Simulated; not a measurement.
# K5Sc: what a guessed cell relaxes into, part 2 of 2

Where does this trial cell of K5Sc go when cell and atoms are let free?

DFT PBE, scalar-relativistic, plane waves, PAW. The steps go on from the part before.

## Step 4: Spin check on a coarse mesh

Contents of input.yaml:

```yaml
crystal:
  lattice:
    - [0.0, 5.6635302586, 5.6635302586]
    - [5.6635302586, 0.0, 5.6635302586]
    - [5.6635302586, 5.6635302586, 0.0]
  atoms:
    - { symbol: K, position: [0.25, 0.25, 0.25] }
    - { symbol: K, position: [0.6262970685, 0.6262970685, 0.6262970685] }
    - { symbol: K, position: [0.1211087945, 0.6262970685, 0.6262970685] }
    - { symbol: K, position: [0.6262970685, 0.1211087945, 0.6262970685] }
    - { symbol: K, position: [0.6262970685, 0.6262970685, 0.1211087945] }
    - { symbol: Sc, position: [0.0, 0.0, 0.0], spin: 1.0 }
basis:
  ecutwfc: 420
kpoints:
  mp_grid: { grid: [4, 4, 4] }
hamiltonian:
  xc: pbe
scf:
  occupations: { method: gaussian, width: 0.1 }
  lower_state_search: "off"
output:
  forces: true
  stress: true
  eigenvalues: true
  populations: true
magnetization:
  spin_polarized: true
```

On the command line:

```
$ dft run input.yaml --threads 1 --pin off --max-ram 2560MiB --backend cpu --events-out ev --progress --plain --runs-dir out
```

Output (excerpt; [...] marks lines left out):

```text
[...]
SCF converged after 28 iterations
Magnetization: 2.0667 μB (29.0334 up, 26.9666 down)
Absolute magnetization: 2.1568 μB (∫|ρ↑−ρ↓|, with the PAW one-centre terms)
Spin contamination: 0.0540 ħ² per cell (⟨S²⟩ above its minimum at these occupations)
Per-site moments (μB) at R_I (Å): [(0.07310105529269009, 1.9389347203670109), (0.02892954327596374, 1.634805758539115), (0.028929543275963747, 1.634805758539115), (0.0289295432759635, 1.634805758539115), (0.028929543275963393, 1.634805758539115), (1.2621590745339486, 1.9352801901604137)]
Free energy (F): -9821.835271 eV
[...]
E sigma→0 (E₀):  -9821.816310 eV
Entropy (-TS):   -0.037922 eV (-6.320 meV/atom)
Fermi energy:    2.577574 eV
[...]
--- Forces (eV/Å), atoms counted from 1 ---
  atom   1  K     -0.00000000     0.00000000    -0.00000000
  atom   2  K     -0.01270064    -0.01270064    -0.01270064
  atom   3  K     -0.01270064     0.01270064     0.01270064
  atom   4  K      0.01270064    -0.01270064     0.01270064
  atom   5  K      0.01270064     0.01270064    -0.01270064
  atom   6  Sc    -0.00000000     0.00000000     0.00000000
[...]
--- Stress (GPa, compression-positive) ---
        0.107521       0.000000       0.000000
        0.000000       0.107521       0.000000
        0.000000       0.000000       0.107521
  P = ⅓ Tr σ = 0.1075 GPa (1.075 kbar)
--- Band table (eV; the first three rows and the last of 16) ---
[...]
--- Löwdin populations: 6 sites ---
  site symbol       q [e]    m [muB]
     0      K      8.9437     0.1073
     1      K      8.9336     0.1170
     2      K      8.9336     0.1170
     3      K      8.9336     0.1170
     4      K      8.9336     0.1170
     5     Sc     10.9639     1.3725
  spilling = 0.006388 (of n_electrons = 56.000000)
```

It took 93 s on 1 thread of Intel Xeon at 2.50GHz (Skylake/Cascade Lake), shared host; peak memory 0.61 GiB.

Site by site:

| atom | moment in the atom's sphere (μB) | Löwdin electrons |
| --- | --- | --- |
| K1 | 0.07 | 8.94 |
| K2 | 0.03 | 8.93 |
| K3 | 0.03 | 8.93 |
| K4 | 0.03 | 8.93 |
| K5 | 0.03 | 8.93 |
| Sc6 | 1.26 | 10.96 |

The Löwdin counts miss 0.36 of the 56 electrons, which the atomic orbitals do not span, so they are no charges.

The same cell is solved with trial moments on Sc. The largest site moment that stays is 1.26 μB and the cell's total 2.07 μB. The workflow keeps spin only above 0.25 μB on a site, so spin is kept from here on.

## Step 5: Relaxation on the finer mesh

The end of the coarse run is made exact in the group found at a tolerance of 0.06 Å and reduced to its primitive cell.

input.yaml, as its differences from that of step 4:

```diff
@@ -11,3 +11,3 @@
     - { symbol: K, position: [0.6262970685, 0.6262970685, 0.1211087945] }
-    - { symbol: Sc, position: [0.0, 0.0, 0.0], spin: 1.0 }
+    - { symbol: Sc, position: [0.0, 0.0, 0.0], spin: 1.39 }
 basis:
@@ -15,3 +15,3 @@
 kpoints:
-  mp_grid: { grid: [4, 4, 4] }
+  mp_grid: { grid: [6, 6, 6] }
 hamiltonian:
@@ -20,3 +20,2 @@
   occupations: { method: gaussian, width: 0.1 }
-  lower_state_search: "off"
 output:
@@ -26,3 +25,12 @@
   populations: true
+  write_density: true
+  write_potential: true
+  elf: true
+  volumetric_format: npy
 magnetization:
   spin_polarized: true
+relax:
+  adjacent_minimum: "off"
+  f_tol: 0.01
+  max_steps: 80
+  cell: { stress_tol: 0.05 }
```

On the command line:

```
$ dft run input.yaml --threads 1 --pin off --max-ram 2560MiB --backend cpu --events-out ev --progress --plain --runs-dir out
```

Output (excerpt; [...] marks lines left out):

```text
Warning: where an SCF of this run starts from atoms to list the orders of its open shells, Sc (site 5, from 0) starts with 1.00 μB on its 3d shell, in the place of the 1.39 μB that the deck gives it: its open shells can hold no more by Hund's first rule. To start from spheres of the given [...]
Warning: RAYON_NUM_THREADS=1 ignored (pool sized by the plan → 1); use --threads N
[...]
[... 4 set-up lines as earlier in the session ...]
[...]
Crystal: 6 atoms, lattice volume = 363.322 Å³
Basis set: ecut = 420 eV, 7119 PW (Γ), exchange–correlation on 108×108×108 points (8 copies of the dense FFT grid, shifted against one another)
Bands: 35, of which v1, the nominal top of the filled ones, is band 28 counted from 1 (27 counted from 0)
[... 1 set-up line as earlier in the session ...]
Space group: F-43m (ITA 216), of the structure as read, at distance tolerance 7.1e-5 Å
[...]
  F+E_penalty+E_count = -9821.85320838 eV   max|allowed force component| = 4.113e-3 eV/Å   (the final SCF, on the basis selected at the relaxed cell)
  cell:  # Å, volume = 373.6179 Å³
    - [-2.5476860164477946e-34, 5.71653110231707, 5.71653110231707]
    - [5.71653110231707, -2.866146768503769e-34, 5.71653110231707]
    - [5.71653110231707, 5.71653110231707, -9.490130411268036e-34]
  atoms:
    - { symbol: K, position: [0.25, 0.25, 0.25] }
    - { symbol: K, position: [0.626032089260382, 0.626032089260382, 0.626032089260382] }
    - { symbol: K, position: [0.12190373221885387, 0.626032089260382, 0.6260320892603821] }
    - { symbol: K, position: [0.626032089260382, 0.12190373221885387, 0.6260320892603821] }
    - { symbol: K, position: [0.626032089260382, 0.626032089260382, 0.12190373221885387] }
    - { symbol: Sc, position: [-7.338370482880541e-20, 3.1905958621220784e-21, 2.2334171034853832e-20] }
--- Löwdin populations: 6 sites ---
  site symbol       q [e]    m [muB]
     0      K      8.9692     0.0436
     1      K      8.9293     0.0491
     2      K      8.9293     0.0491
     3      K      8.9293     0.0491
     4      K      8.9293     0.0491
     5     Sc     10.9598     1.2791
  spilling = 0.006321 (of n_electrons = 56.000000)
```

It took 6.3 min on 1 thread of Intel Xeon at 2.50GHz (Skylake/Cascade Lake), shared host; peak memory 0.79 GiB.

The steps of the relaxation:

| step | E - E(step 1) (eV/cell) | largest force component (eV/Å) | pressure (GPa) | volume (Å³) |
| --- | --- | --- | --- | --- |
| 1 | 0.0000 | 0.0138 | 0.13 | 363.32 |
| 2 | -0.0013 | 0.0082 | 0.11 | 364.84 |
| 3 | -0.0040 | 0.0041 | 0.00 | 373.62 |
| 4 | -0.0042 | 0.0041 | 0.00 | 373.62 |

Step 1 is the start. Step 4 repeats the geometry before it on a plane-wave basis chosen anew for that cell, so its energy need not be comparable with the rows above.

Lengths and angles in the start's conventional setting:

|  | before | after | change |
| --- | --- | --- | --- |
| a (Å) | 11.327 | 11.433 | +0.9 % |
| b (Å) | 11.327 | 11.433 | +0.9 % |
| c (Å) | 11.327 | 11.433 | +0.9 % |
| volume (Å³/atom) | 60.55 | 62.27 | +2.8 % |
| shortest distance (Å) | 3.963 | 4.009 | +1.2 % |
| space group (0.01 Å) | F-43m | F-43m | same |

Forces and stress were held to the start's 24 operations: a distortion of lower symmetry was not tested.

By site:

| atom | moment in the atom's sphere (μB) | Löwdin electrons |
| --- | --- | --- |
| K1 | 0.03 | 8.97 |
| K2 | 0.01 | 8.93 |
| K3 | 0.01 | 8.93 |
| K4 | 0.01 | 8.93 |
| K5 | 0.01 | 8.93 |
| Sc6 | 1.17 | 10.96 |

The Löwdin counts miss 0.35 of the 56 electrons, which the atomic orbitals do not span, so they are no charges.

The maps below are laid out on this run's own conventional cell (a, b, c = 11.433, 11.433, 11.433 Å).

Density in a lattice plane of the grid's cell (edges 11.43 and 11.43 Å, at 0.126 of the third edge), which holds K.

Ten even steps from ' ' (0.02 e/Å³) to '@' (4.05 e/Å³):
```
                            ......              
                          ..**@@**..            
                          ..**@@**..            
                            ..::..              
                                                
                                        ..::..  
                                      ..**@@**..
                                      ..**@@**..
                                        ......  
                                                
    ......                                      
  ..**@@**..                                    
  ..**@@**..                                    
    ..::..                                      
                                                
                ..::..                          
              ..**@@**..                        
              ..**@@**..                        
                ......                          
                                                
```
Columns run along the first of these edges and rows up along the second, over one cell in 24 and 20 even steps from the bottom left corner. Atoms in the plane (fractional): K at (0.13, 0.37), K at (0.63, 0.87), K at (0.37, 0.13), K at (0.87, 0.63).

ELF in the same plane.

Ten even steps from '0' (0.03) to '9' (0.87):
```
323444321121017982025433
333332223541079898004544
544210001340079898004455
443100000131028982011113
133000000033100000000000
013100000134431111028982
004310001244555440089897
014532223333344540089897
012112344432333452028971
100000145433433454100000
017982025433323444321121
079898004544333332223541
079898004455544210001340
028982011113443100000131
100000000000133000000033
431111028982013100000134
555440089897004310001244
344540089897014532223333
333452028971012112344432
433454100000100000145433
```
Columns run along the first of these edges and rows up along the second, over one cell in 24 and 20 even steps from the bottom left corner. Atoms in the plane (fractional): K at (0.13, 0.37), K at (0.63, 0.87), K at (0.37, 0.13), K at (0.87, 0.63).

Both are smooth fields of the valence electrons: close to the nuclei they are not physical.

Spin density (up less down) in a lattice plane of the grid's cell (edges 11.43 and 11.43 Å, at 0.126 of the third edge), which holds K.

Ten even steps from ' ' (0.00 e/Å³) to '@' (0.04 e/Å³):
```
++--......                              ......--
::..                                          ..
....                                          ..
..                                              
                                                
                        ..                      
                      ......                    
                      ..::..                    
                ......--++--....                
              ......::**@@**::......            
                ......--++--......              
                      ..::..                    
                      ......                    
                        ..                      
                                                
..                                              
....                                          ..
::..                                          ..
++--....                                ......--
@@**::......                          ......::**
```
Columns run along the first of these edges and rows up along the second, over one cell in 24 and 20 even steps from the bottom left corner. Atoms in the plane (fractional): K at (0.13, 0.37), K at (0.63, 0.87), K at (0.37, 0.13), K at (0.87, 0.63).

The highest ELF values outside the cores: 0.73 between the atoms, 2.0 Å from Sc.

## Step 6: Results

What follows sums up all 2 parts. Changes of volume or cell count from the first structure of part 1.

| quantity | value |
| --- | --- |
| symmetry at the end (tolerance 0.05 Å) | space group F-43m (No. 216) |
| conventional cell | a = 11.433 Å, b = 11.433 Å, c = 11.433 Å, α = 90.00°, β = 90.00°, γ = 90.00° |
| volume | 62.27 Å³/atom |
| energy over the elements | +0.48 eV/atom |
| gap on the mesh | none (metal) |
| total moment | 1.59 μB/cell |

The space group F-43m (No. 216) is kept, and the volume per atom grows by 99.2 % from the first guess. The formation energy is positive, so the separate elements lie lower. No finished test with a distortion of lower symmetry is shown, so the end may be a saddle point. Other magnetic orders were not searched.
